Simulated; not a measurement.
# MoS2: a test of stability by relaxation, part 2 of 4

This session takes MoS2 and sets out to break the symmetry and see whether a relaxation comes back and disturb the structure and relax it again.

DFT PBE+D3(BJ), scalar-relativistic, plane waves, PAW.

## (7) Relaxing from there

input.yaml reads:

```yaml
crystal:
  lattice:
    - [1.5765553979, 0.9102246834, 5.997373112]
    - [-1.5765553979, 0.9102246834, 5.997373112]
    - [0.0, -1.8204493668, 5.997373112]
  atoms:
    - { symbol: Mo, position: [-0.0513886969, 0.0320324365, -0.0058890718] }
    - { symbol: S, position: [0.7813146724, 0.6766860516, 0.7850603037] }
    - { symbol: S, position: [0.6033740244, 0.6245815118, 0.5541287681] }
basis:
  ecutwfc: 420
kpoints:
  mp_grid: { grid: [9, 9, 9] }
hamiltonian:
  xc: pbe
  dispersion: d3bj
scf:
  occupations: { method: gaussian, width: 0.05 }
output:
  forces: true
  stress: true
  eigenvalues: true
  write_density: true
  write_potential: true
  elf: true
  volumetric_format: npy
relax:
  adjacent_minimum: "off"
  f_tol: 0.01
  max_steps: 80
  cell: { stress_tol: 0.1 }
```

Command:

```
dft run input.yaml --threads 1 --pin off --max-ram 2560MiB --backend cpu --events-out ev --progress --plain --runs-dir out
```

The log of the run:

```text
Warning: RAYON_NUM_THREADS=1 ignored (pool sized by the plan → 1); use --threads N
basis.fft_grid_basis auto: the FFT boxes are laid along the combinations [[1, -1, 0], [0, 1, 0], [0, -1, 1]] of the cell's own vectors, 3.153, 6.268 and 3.153 Å long. The dense box has 24×45×24 points. Along the cell's own vectors, as sized, it would have 45×45×45, 3.52 times as many. basis.fft_grid_basis: typed keeps the cell's own vectors: state it where this run's energies or levels are differenced outside the engine with another run's, or held beside a run that keeps those vectors. Those combinations have planes normal to reciprocal vector 3, as the cell's own vectors have. Each planar average written beside output.write_density, output.write_potential has a row for each plane of the box: 24. The volumetric files lie along those combinations, not along the cell's own vectors: a cube or XSF file states them, and fields.json those of NumPy files.
Engine: dft, x86_64-unknown-linux-gnu
Pseudopotentials: kind: paw
Pseudopotential: Mo, paw, valence charge 14, recommended cutoff 420 eV (normal), Mo.paw
Pseudopotential: S, paw, valence charge 6, recommended cutoff 420 eV (normal), S.paw
Functional definition: PBE
  parameter kappa = 0.804
  parameter beta = 0.06672455060314922
  exchange = pbe_x(kappa = kappa, mu = beta*pi^2/3)
  correlation = pbe_c(beta = beta)
Crystal: 3 atoms, lattice volume = 51.638 Å³
Basis set: ecut = 420 eV, 999 PW (Γ), FFT grids on a1−a2, a2, −a2+a3, exchange–correlation on 48×90×48 points (8 copies of the dense FFT grid, shifted against one another)
Bands: 17, of which v1, the nominal top of the filled ones, is band 13 counted from 1 (12 counted from 0)
Symmetry: 1 space group operations
Space group: P1 (ITA 1), of the structure as read, at distance tolerance 3.7e-5 Å
k-points: 365 of 729 (time reversal used)
Non-local potential: Mo, projectors of the file, l = 0: 3, l = 1: 2, l = 2: 2, l = 3: 1
Non-local potential: S, projectors of the file, l = 0: 2, l = 1: 2, l = 2: 2
PAW form: soft (Blöchl's): semilocal exchange-correlation on the pseudo side does not see the compensation charge
PAW one-centre angular grid: Mo, 590 points (default); XC on 64 Gauss nodes
PAW one-centre angular grid: S, 110 points (default); XC on 64 Gauss nodes
Initial density: superposition of atomic densities (neutral atoms: chi_scale 0, normalization atom), corrected by the library's trained network
Initial wavefunctions: pseudopotential atomic-orbital guess
Functional: x = pbe(κ = 0.804, μ = 0.2195149727645171), c = pbe(β = 0.06672455060314922)
SCF iter   1: F=—  HF=-6761.581833 eV  |F-HF|=—  |Δ(HF+E_count)|=         —  Δρ=7.80e-3  dr2=2.46e-2  ethr=1.77e-3  ⟨swp⟩=6.2  Hψ=36119  notcnv=0
preconditioner: auto → LDOS  [metal: Δε(μ)=0.011 eV  Ē_g=8.826 eV  σ=0.050 eV  W_gap=0.12  n_scr=16 (ndim 8)  ℏωp=21.9 eV  f_vac=0.028  D(μ)=0.84/eV (n_scr^D=2)  β→1.0]
SCF iter   2: F=—  HF=-6761.581881 eV  |F-HF|=—  |Δ(HF+E_count)|=   4.81e-5  Δρ=3.36e-3  dr2=9.39e-3  ethr=9.44e-5  ⟨swp⟩=2.0  Hψ=13694  notcnv=0  defer=2
SCF iter   3: F=—  HF=-6761.579587 eV  |F-HF|=—  |Δ(HF+E_count)|=   2.29e-3  Δρ=1.04e-3  dr2=1.40e-3  ethr=3.61e-5  ⟨swp⟩=2.0  Hψ=10239  notcnv=0  defer=2
SCF iter   4: F=—  HF=-6761.579362 eV  |F-HF|=—  |Δ(HF+E_count)|=   2.25e-4  Δρ=2.42e-4  dr2=2.79e-5  ethr=5.40e-6  ⟨swp⟩=2.1  Hψ=8450  notcnv=0  defer=2
SCF iter   5: F=—  HF=-6761.579379 eV  |F-HF|=—  |Δ(HF+E_count)|=   1.74e-5  Δρ=5.41e-5  dr2=2.49e-6  ethr=1.07e-7  ⟨swp⟩=2.1  Hψ=9422  notcnv=0  defer=2
SCF iter   6: F=—  HF=-6761.579379 eV  |F-HF|=—  |Δ(HF+E_count)|=   1.76e-7  Δρ=1.58e-5  dr2=1.20e-7  ethr=9.58e-9  ⟨swp⟩=2.0  Hψ=8588  notcnv=0  defer=2
SCF iter   7: F=-6761.579379 eV  HF=-6761.579379 eV  |F-HF|=3.03e-9  |Δ(HF+E_count)|=   5.07e-8  Δρ=3.90e-6  dr2=1.07e-8  ethr=3.85e-10  ⟨swp⟩=10.0  Hψ=45578  notcnv=0
SCF 1 converged in 7 iterations: F = -6761.579379 eV  dr2 = 1.07e-8
relax step   1: F+E_penalty+E_count = -6761.57937934 eV  Δ(F+E_penalty+E_count) = +0.000e0 eV  max|allowed force component| = 9.176e0 eV/Å  Δτ_max = 0.0000 Å  P = +31.838 GPa  Ω = 51.638 Å³  (7 SCF iters, dr2 threshold 1.00e-7 eV, accepted)
Crystal: 3 atoms, lattice volume = 53.418 Å³
Basis set: ecut = 420 eV, 1043 PW (Γ), FFT grids on a1−a2, a2, −a2+a3, exchange–correlation on 48×90×48 points (8 copies of the dense FFT grid, shifted against one another)
Initial density: handed on by an earlier stage of this run
Initial wavefunctions: those handed on with the density
iter 1 solved again at ethr=1.51e-3 eV; its pass at ethr=3.10e-3 eV (dr2=3.93e-1 eV) is discarded
SCF iter   1: F=—  HF=-6763.968485 eV  |F-HF|=—  |Δ(HF+E_count)|=         —  Δρ=2.25e-2  dr2=3.90e-1  ethr=1.51e-3  ⟨swp⟩=1.0  Hψ=44516  notcnv=0
preconditioner: auto → none  [insulator: Δε(μ)=0.803 eV  Ē_g=8.280 eV  σ=0.050 eV  W_gap=1.00  n_scr=16 (ndim 8)  ℏωp=21.6 eV  f_vac=0.013  D(μ)=0.00/eV (n_scr^D=0)  ε∞_Penn≈7.8]
SCF iter   2: F=—  HF=-6764.073789 eV  |F-HF|=—  |Δ(HF+E_count)|=   1.05e-1  Δρ=2.59e-2  dr2=1.18e0  ethr=1.50e-3  ⟨swp⟩=3.0  Hψ=11686  notcnv=0  recentre
SCF iter   3: F=—  HF=-6763.913332 eV  |F-HF|=—  |Δ(HF+E_count)|=   1.60e-1  Δρ=1.23e-2  dr2=9.16e-2  ethr=1.50e-3  ⟨swp⟩=3.1  Hψ=12235  notcnv=0
SCF iter   4: F=—  HF=-6763.904490 eV  |F-HF|=—  |Δ(HF+E_count)|=   8.84e-3  Δρ=4.32e-3  dr2=1.52e-2  ethr=3.52e-4  ⟨swp⟩=2.7  Hψ=9905  notcnv=0
SCF iter   5: F=—  HF=-6763.902745 eV  |F-HF|=—  |Δ(HF+E_count)|=   1.75e-3  Δρ=1.79e-3  dr2=7.19e-4  ethr=5.85e-5  ⟨swp⟩=2.4  Hψ=8457  notcnv=0
SCF iter   6: F=—  HF=-6763.902783 eV  |F-HF|=—  |Δ(HF+E_count)|=   3.80e-5  Δρ=2.77e-4  dr2=3.02e-5  ethr=2.77e-6  ⟨swp⟩=2.4  Hψ=10043  notcnv=0
SCF iter   7: F=—  HF=-6763.902762 eV  |F-HF|=—  |Δ(HF+E_count)|=   2.04e-5  Δρ=9.54e-5  dr2=2.44e-6  ethr=1.16e-7  ⟨swp⟩=2.7  Hψ=10382  notcnv=0
SCF iter   8: F=-6763.902762 eV  HF=-6763.902762 eV  |F-HF|=1.65e-8  |Δ(HF+E_count)|=   1.30e-7  Δρ=2.43e-5  dr2=1.21e-7  ethr=1.15e-9  ⟨swp⟩=7.9  Hψ=46519  notcnv=0
SCF 2 converged in 8 iterations: F = -6763.902762 eV  dr2 = 1.21e-7
relax step   2: F+E_penalty+E_count = -6763.90276248 eV  Δ(F+E_penalty+E_count) = -2.323e0 eV  max|allowed force component| = 1.391e0 eV/Å  Δτ_max = 0.1948 Å  P = +1.069 GPa  Ω = 53.418 Å³  energy of the carried Pulay correction = -2.656e-4 eV  (8 SCF iters, dr2 threshold 3.00e-7 eV, accepted)
Crystal: 3 atoms, lattice volume = 51.710 Å³
Basis set: ecut = 420 eV, 995 PW (Γ), FFT grids on a1−a2, a2, −a2+a3, exchange–correlation on 48×90×48 points (8 copies of the dense FFT grid, shifted against one another)
iter 1 solved again at ethr=2.27e-4 eV; its pass at ethr=3.10e-3 eV (dr2=5.91e-2 eV) is discarded
SCF iter   1: F=—  HF=-6764.010282 eV  |F-HF|=—  |Δ(HF+E_count)|=         —  Δρ=7.90e-3  dr2=6.01e-2  ethr=2.27e-4  ⟨swp⟩=1.1  Hψ=39585  notcnv=0
preconditioner: auto → none  [insulator: Δε(μ)=1.022 eV  Ē_g=8.215 eV  σ=0.050 eV  W_gap=1.00  n_scr=14 (ndim 8)  ℏωp=21.9 eV  f_vac=0.009  D(μ)=0.00/eV (n_scr^D=0)  ε∞_Penn≈8.1]
SCF iter   2: F=—  HF=-6763.999997 eV  |F-HF|=—  |Δ(HF+E_count)|=   1.03e-2  Δρ=3.56e-3  dr2=5.28e-3  ethr=2.27e-4  ⟨swp⟩=2.0  Hψ=10211  notcnv=0
SCF iter   3: F=—  HF=-6763.999258 eV  |F-HF|=—  |Δ(HF+E_count)|=   7.40e-4  Δρ=1.62e-3  dr2=9.20e-4  ethr=2.03e-5  ⟨swp⟩=2.0  Hψ=8752  notcnv=0
SCF iter   4: F=—  HF=-6763.999239 eV  |F-HF|=—  |Δ(HF+E_count)|=   1.86e-5  Δρ=3.33e-4  dr2=2.70e-5  ethr=3.54e-6  ⟨swp⟩=2.4  Hψ=8900  notcnv=0
SCF iter   5: F=—  HF=-6763.999202 eV  |F-HF|=—  |Δ(HF+E_count)|=   3.71e-5  Δρ=4.83e-5  dr2=7.51e-7  ethr=1.04e-7  ⟨swp⟩=2.4  Hψ=10564  notcnv=0
SCF iter   6: F=-6763.999202 eV  HF=-6763.999202 eV  |F-HF|=1.79e-9  |Δ(HF+E_count)|=   1.05e-7  Δρ=9.21e-6  dr2=2.16e-8  ethr=1.15e-9  ⟨swp⟩=10.6  Hψ=48324  notcnv=0
SCF 3 converged in 6 iterations: F = -6763.999202 eV  dr2 = 2.16e-8
relax step   3: F+E_penalty+E_count = -6763.99920233 eV  Δ(F+E_penalty+E_count) = -9.644e-2 eV  max|allowed force component| = 4.596e-1 eV/Å  Δτ_max = 0.0719 Å  P = +0.646 GPa  Ω = 51.710 Å³  energy of the carried Pulay correction = -1.085e-5 eV  (6 SCF iters, dr2 threshold 3.00e-7 eV, accepted)
[... 10 lines left out ...]
relax step   4: F+E_penalty+E_count = -6764.04842149 eV  Δ(F+E_penalty+E_count) = -4.922e-2 eV  max|allowed force component| = 7.551e-2 eV/Å  Δτ_max = 0.0488 Å  P = +0.867 GPa  Ω = 51.645 Å³  energy of the carried Pulay correction = -1.083e-6 eV  (6 SCF iters, dr2 threshold 3.00e-7 eV, accepted)
[... 12 lines left out ...]
relax step   5: F+E_penalty+E_count = -6764.05032615 eV  Δ(F+E_penalty+E_count) = -1.905e-3 eV  max|allowed force component| = 1.328e-2 eV/Å  Δτ_max = 0.0177 Å  P = -0.040 GPa  Ω = 51.539 Å³  energy of the carried Pulay correction = +1.506e-5 eV  (6 SCF iters, dr2 threshold 3.00e-7 eV, accepted)
[... 11 lines left out ...]
relax step   6: F+E_penalty+E_count = -6764.05037682 eV  Δ(F+E_penalty+E_count) = -5.067e-5 eV  max|allowed force component| = 9.071e-4 eV/Å  Δτ_max = 0.0032 Å  P = +0.025 GPa  Ω = 51.607 Å³  energy of the carried Pulay correction = +4.704e-6 eV  (6 SCF iters, accepted)
Initial wavefunctions: pseudopotential atomic-orbital guess (no wavefunctions were taken with the density)
iter 1 solved again at ethr=1.96e-7 eV; its pass at ethr=3.10e-3 eV (dr2=5.10e-5 eV) is discarded
SCF iter   1: F=—  HF=-6764.050369 eV  |F-HF|=—  |Δ(HF+E_count)|=         —  Δρ=1.46e-6  dr2=9.41e-10  ethr=1.96e-7  ⟨swp⟩=3.1  Hψ=51708  notcnv=0
eigensolver tolerance schedule: the retry pair's looser diagonalisation over-reported the residual by 54218.65 of it (diagonalisation noise at an unbounded share of the residual, at the tolerance the schedule requests for it); recorded, not acted on — ethr = c·dr2/N_el stays at c = 1.0e-1
preconditioner: auto → none  [insulator: Δε(μ)=0.884 eV  Ē_g=8.207 eV  σ=0.050 eV  W_gap=1.00  n_scr=16 (ndim 8)  ℏωp=21.9 eV  f_vac=0.008  D(μ)=0.00/eV (n_scr^D=0)  ε∞_Penn≈8.1]
SCF iter   2: F=—  HF=-6764.050373 eV  |F-HF|=—  |Δ(HF+E_count)|=   3.52e-6  Δρ=1.20e-6  dr2=1.44e-9  ethr=3.62e-12  ⟨swp⟩=3.9  Hψ=15908  notcnv=0
SCF iter   3: F=—  HF=-6764.050373 eV  |F-HF|=—  |Δ(HF+E_count)|=  3.22e-10  Δρ=6.87e-7  dr2=2.52e-10  ethr=3.62e-12  ⟨swp⟩=2.0  Hψ=8516  notcnv=0
iter 4 did not close the SCF: its close was put off for the readings that it lacked (scf_convergence_deferred on its scf_iter line)
SCF iter   4: F=-6764.050373 eV  HF=-6764.050373 eV  |F-HF|=0.00e0  |Δ(HF+E_count)|=  5.09e-11  Δρ=1.08e-7  dr2=2.04e-12  ethr=1.00e-12  ⟨swp⟩=2.0  Hψ=8754  notcnv=0
iter 5 did not close the SCF: its close was put off for the readings that it lacked (scf_convergence_deferred on its scf_iter line)
SCF iter   5: F=-6764.050373 eV  HF=-6764.050373 eV  |F-HF|=0.00e0  |Δ(HF+E_count)|=  1.82e-12  Δρ=1.96e-8  dr2=4.35e-13  ethr=1.00e-12  ⟨swp⟩=1.0  Hψ=6205  notcnv=0
iter 6 did not close the SCF: its close was put off for the readings that it lacked (scf_convergence_deferred on its scf_iter line)
SCF iter   6: F=-6764.050373 eV  HF=-6764.050373 eV  |F-HF|=1.82e-12  |Δ(HF+E_count)|=    0.00e0  Δρ=1.07e-8  dr2=5.95e-14  ethr=1.00e-12  ⟨swp⟩=1.0  Hψ=6205  notcnv=0
iter 7 did not close the SCF: its close was put off for the readings that it lacked (scf_convergence_deferred on its scf_iter line)
SCF iter   7: F=-6764.050373 eV  HF=-6764.050373 eV  |F-HF|=1.82e-12  |Δ(HF+E_count)|=  9.09e-13  Δρ=5.83e-9  dr2=3.07e-14  ethr=1.00e-12  ⟨swp⟩=1.0  Hψ=6205  notcnv=0
SCF iter   8: F=-6764.050373 eV  HF=-6764.050373 eV  |F-HF|=0.00e0  |Δ(HF+E_count)|=  9.09e-13  Δρ=2.57e-9  dr2=3.74e-15  ethr=1.00e-12  ⟨swp⟩=3.0  Hψ=19414  notcnv=0
SCF 7 converged in 8 iterations: F = -6764.050373 eV  dr2 = 3.74e-15
relax step   7: F+E_penalty+E_count = -6764.05037289 eV  Δ(F+E_penalty+E_count) = +3.931e-6 eV  max|allowed force component| = 9.092e-4 eV/Å  Δτ_max = 0.0000 Å  P = +0.020 GPa  Ω = 51.607 Å³  stress off target by 3.61e-2 GPa  SCF on the basis re-selected at this cell (its energy is not comparable with the rows above)  (8 SCF iters)
basis re-selected at this cell: Δ(F+E_penalty+E_count) = +3.931e-6 eV, ΔP = -0.005 GPa vs the last step (what re-selecting the basis moved, of the pressure what is left beyond the Pulay correction that the steps carried, after the strain that the cell walked since its last selection, with what the two solves' SCF thresholds leave and, on support functions, any second-order correction that the steps lacked; it is no measure of the basis error at this ecutwfc). This SCF's stress stands 3.61e-2 GPa from its target on what of the cell is left free (relax.cell.stress_tol is 1.00e-1 GPa) and its largest allowed force component is 9.09e-4 eV/Å (relax.f_tol is 1.00e-2 eV/Å): within both
SCF converged after 8 iterations
Free energy (F): -6764.050373 eV
Harris-Foulkes:  -6764.050373 eV  (|F-HF|=0.00e0)
Internal energy: -6764.050373 eV  (E = F + TS)
E sigma→0 (E₀):  -6764.050373 eV
Fermi energy:    12.072956 eV
--- Per-component energies (eV) ---
  E_band       = -140.713518
  E_kinetic    = 657.257553
  E_local      = -1849.370317  (includes V_loc(G=0)·N_el)
  E_nonlocal   = 199.302340
  E_hartree    = 705.640412
  E_xc         = -379.045946
  E_vxc        = -405.757175  (∫ρ·V_xc dr)
  E_paw        = -4401.598220  (= ΣΔE_a)
  E_vpaw       = -153.426783  (= ΣTr[D̂ρ^β])
  E_aug_tail   = 0.000040  (compensation charges beyond the density's cutoff)
  E_ewald      = -1694.914611
  E_disp       = -1.321623  (pairwise vdW)
  E_smearing   = -0.000000  (= −TS)
  E_closure    = -0.000000  (closes the sum)
  Σ components = -6764.050373   (vs F -6764.050373, Δ=0.00e0)
--- Forces (eV/Å), atoms counted from 1 ---
  atom   1  Mo    -0.00015979    -0.00006928    -0.00049142
  atom   2  S     -0.00014374     0.00004956     0.00090921
  atom   3  S      0.00030353     0.00001972    -0.00041781
  max |Σ_I F_I| component: 2.78e-8 eV/Å
--- Stress (GPa, compression-positive) ---
        0.012334       0.000476      -0.000072
        0.000476       0.012281      -0.000592
       -0.000072      -0.000592       0.036098
  P = ⅓ Tr σ = 0.0202 GPa (0.202 kbar)
--- Band table (eV; the first three rows and the last of 365) ---
  k-point 0: bands = ["-49.9778", "-24.1399", "-23.8964", "-23.8964", "-3.5744", "-1.7708", "4.4652", "8.2509", "8.2509", "9.3425", "9.3426", "10.2869", "10.5579", "13.5841", "13.5842", "14.0043", "14.0045"]
  k-point 1: bands = ["-49.9728", "-24.1302", "-23.9456", "-23.9076", "-3.3811", "-1.7141", "4.6904", "7.8533", "8.4495", "8.7511", "9.0496", "10.2601", "10.6745", "13.4153", "13.5677", "13.7833", "13.9140"]
  k-point 2: bands = ["-49.9603", "-24.1055", "-24.0686", "-23.9357", "-2.8513", "-1.5583", "5.1825", "7.0729", "7.7404", "8.4551", "8.9739", "10.0467", "10.1882", "12.7808", "13.4459", "14.0503", "14.4195"]
  k-point 364: bands = ["-49.9366", "-24.2936", "-24.0588", "-23.9881", "-1.5576", "-1.2446", "4.9151", "5.9728", "6.6217", "7.6417", "9.1364", "9.9617", "10.0856", "13.2031", "13.5852", "14.9432", "14.9698"]
--- Relaxed structure (6 steps of the walk, 6 accepted, 1 SCFs on fresh bases) ---
  F+E_penalty+E_count = -6764.05037289 eV   max|allowed force component| = 9.092e-4 eV/Å   (the final SCF, on the basis selected at the relaxed cell)
  cell:  # Å, volume = 51.6071 Å³
    - [1.576302636484183, 0.9103242061412821, 5.993705918292354]
    - [-1.5768103556196735, 0.9103204994444914, 5.993839947183934]
    - [-0.0002570696613302505, -1.820357957437046, 5.993729412810667]
  atoms:
    - { symbol: Mo, position: [2.0382475907748545e-5, 1.6556088931019648e-5, 1.7476614129955592e-5] }
    - { symbol: S, position: [0.7536257855998327, 0.7535346994029766, 0.7536070188374293] }
    - { symbol: S, position: [0.5796538318242591, 0.5797487444080922, 0.5796755045484404] }
```

Wall time 2.2 min (1 thread of Intel Xeon 6975P-C (Granite Rapids), shared host); peak memory 0.68 GiB.

Relaxation path:

| step | E - E(step 1) (eV/cell) | largest force component (eV/Å) | pressure (GPa) | volume (Å³) |
| --- | --- | --- | --- | --- |
| 1 | 0.0000 | 9.1761 | 31.84 | 51.64 |
| 2 | -2.3234 | 1.3913 | 1.07 | 53.42 |
| 3 | -2.4198 | 0.4596 | 0.65 | 51.71 |
| 4 | -2.4690 | 0.0755 | 0.87 | 51.65 |
| 5 | -2.4709 | 0.0133 | -0.04 | 51.54 |
| 6 | -2.4710 | 0.0009 | 0.03 | 51.61 |
| 7 | -2.4710 | 0.0009 | 0.02 | 51.61 |

Step 1 is the start. Step 7 repeats the geometry before it on a plane-wave basis chosen anew for that cell, so its energy need not be comparable with the rows above.

|  | before | after | change |
| --- | --- | --- | --- |
| a (Å) | 6.268 | 6.264 | -0.1 % |
| b (Å) | 6.268 | 6.264 | -0.1 % |
| c (Å) | 6.268 | 6.264 | -0.1 % |
| α (°) | 29.14 | 29.15 | +0.1 % |
| β (°) | 29.14 | 29.15 | +0.1 % |
| γ (°) | 29.14 | 29.15 | +0.1 % |
| volume (Å³/atom) | 17.21 | 17.20 | -0.1 % |
| shortest distance (Å) | 2.062 | 2.399 | +16.4 % |
| space group (0.01 Å) | P1 | R3m | changed |

Axes a, b and c in the maps are those of this run's conventional cell (a, b, c = 3.153, 3.153, 17.981 Å).

Density in a lattice plane of the grid's cell (edges 3.15 and 17.98 Å, at 0.000 of the third edge), which holds Mo and S.

Ten even steps from '0' (0.01 e/Å³) to '9' (6.29 e/Å³):
```
100000
000000
000000
100000
010001
100000
000100
110001
110001
000000
000000
000100
000100
000000
000100
000000
000000
000000
100000
970007
```
Columns run along the first of these edges and rows up along the second, over one cell in 6 and 20 even steps from the bottom left corner. Atoms in the plane (fractional): Mo at (0.00, 0.00), S at (0.00, 0.75), S at (1.00, 0.58).

ELF in the same plane.

Ten even steps from ' ' (0.01) to '@' (0.94):
```
==::==**==::
..::##%%##::
    ..--..  
@@@@==  ==@@
  **##..##**
****::..::**
--::::--::--
::##**..**##
%%@@**  **@@
==::      ..
  ..**%%**..
  ::##%%##::
--::::::::::
::::::--::::
  ::##%%##::
    ==**==  
    ..::..  
..--##%%##--
==::==**==::
::##::::::##
```
Columns run along the first of these edges and rows up along the second, over one cell in 6 and 20 even steps from the bottom left corner. Atoms in the plane (fractional): Mo at (0.00, 0.00), S at (0.00, 0.75), S at (1.00, 0.58).

Both are smooth fields of the valence electrons: close to the nuclei they are not physical.

The highest ELF values outside the cores: 0.95 beside S, off the lines to its neighbours, 0.8 Å from S; 0.87 on the S–Mo line, 0.8 Å from S; 0.86 in the shell around S, 0.8 Å from S.

## (8) The disturbance

All atoms moved at random, sigma 0.1 Å a component. Displacements in the unstrained cell, with the mean shift removed:

```
atom  ux (Å)  uy (Å)  uz (Å)
 Mo1  -0.160  -0.072  -0.088
  S2   0.122   0.015   0.014
  S3   0.038   0.057   0.074
```

## (9) The disturbed cell, one point

input.yaml reads:

```yaml
crystal:
  lattice:
    - [1.5765553979, 0.9102246834, 5.997373112]
    - [-1.5765553979, 0.9102246834, 5.997373112]
    - [0.0, -1.8204493668, 5.997373112]
  atoms:
    - { symbol: Mo, position: [-0.0688466837, 0.032830165, 0.0214031819] }
    - { symbol: S, position: [0.7957945888, 0.718406303, 0.7488290973] }
    - { symbol: S, position: [0.6063520948, 0.5820635319, 0.5630677207] }
basis:
  ecutwfc: 420
kpoints:
  mp_grid: { grid: [9, 9, 9] }
hamiltonian:
  xc: pbe
  dispersion: d3bj
scf:
  occupations: { method: gaussian, width: 0.05 }
output:
  forces: true
  stress: true
  eigenvalues: true
```

Command:

```
dft run input.yaml --threads 1 --pin off --max-ram 2560MiB --backend cpu --events-out ev --progress --plain --runs-dir out
```

The log of the run (excerpt; [...] marks lines left out):

```text
Warning: RAYON_NUM_THREADS=1 ignored (pool sized by the plan → 1); use --threads N
[...]
Pseudopotentials: kind: paw
Pseudopotential: Mo, paw, valence charge 14, recommended cutoff 420 eV (normal), Mo.paw
Pseudopotential: S, paw, valence charge 6, recommended cutoff 420 eV (normal), S.paw
Functional definition: PBE
[...]
Crystal: 3 atoms, lattice volume = 51.638 Å³
[...]
  atom   3  S     -2.38804522    -1.73173858    -3.68312184
[...]
--- Stress (GPa, compression-positive) ---
        2.971857      -6.478032      -0.300723
       -6.478032      10.901017       4.749054
       -0.300721       4.749055      13.152110
  P = ⅓ Tr σ = 9.0083 GPa (90.083 kbar)
--- Band table (eV; the first three rows and the last of 365) ---
  k-point 0: bands = ["-49.9611", "-24.1953", "-23.9767", "-23.8402", "-3.6895", "-1.8007", "4.3486", "7.6206", "7.7621", "8.7523", "9.7280", "10.6004", "11.1916", "12.2682", "13.2594", "14.0145", "15.0624"]
[...]
```

Run time: 14 s. Hardware: 1 thread of Intel Xeon 6975P-C (Granite Rapids), shared host; peak memory 0.63 GiB.

(Part 2 of 4 ends here.)
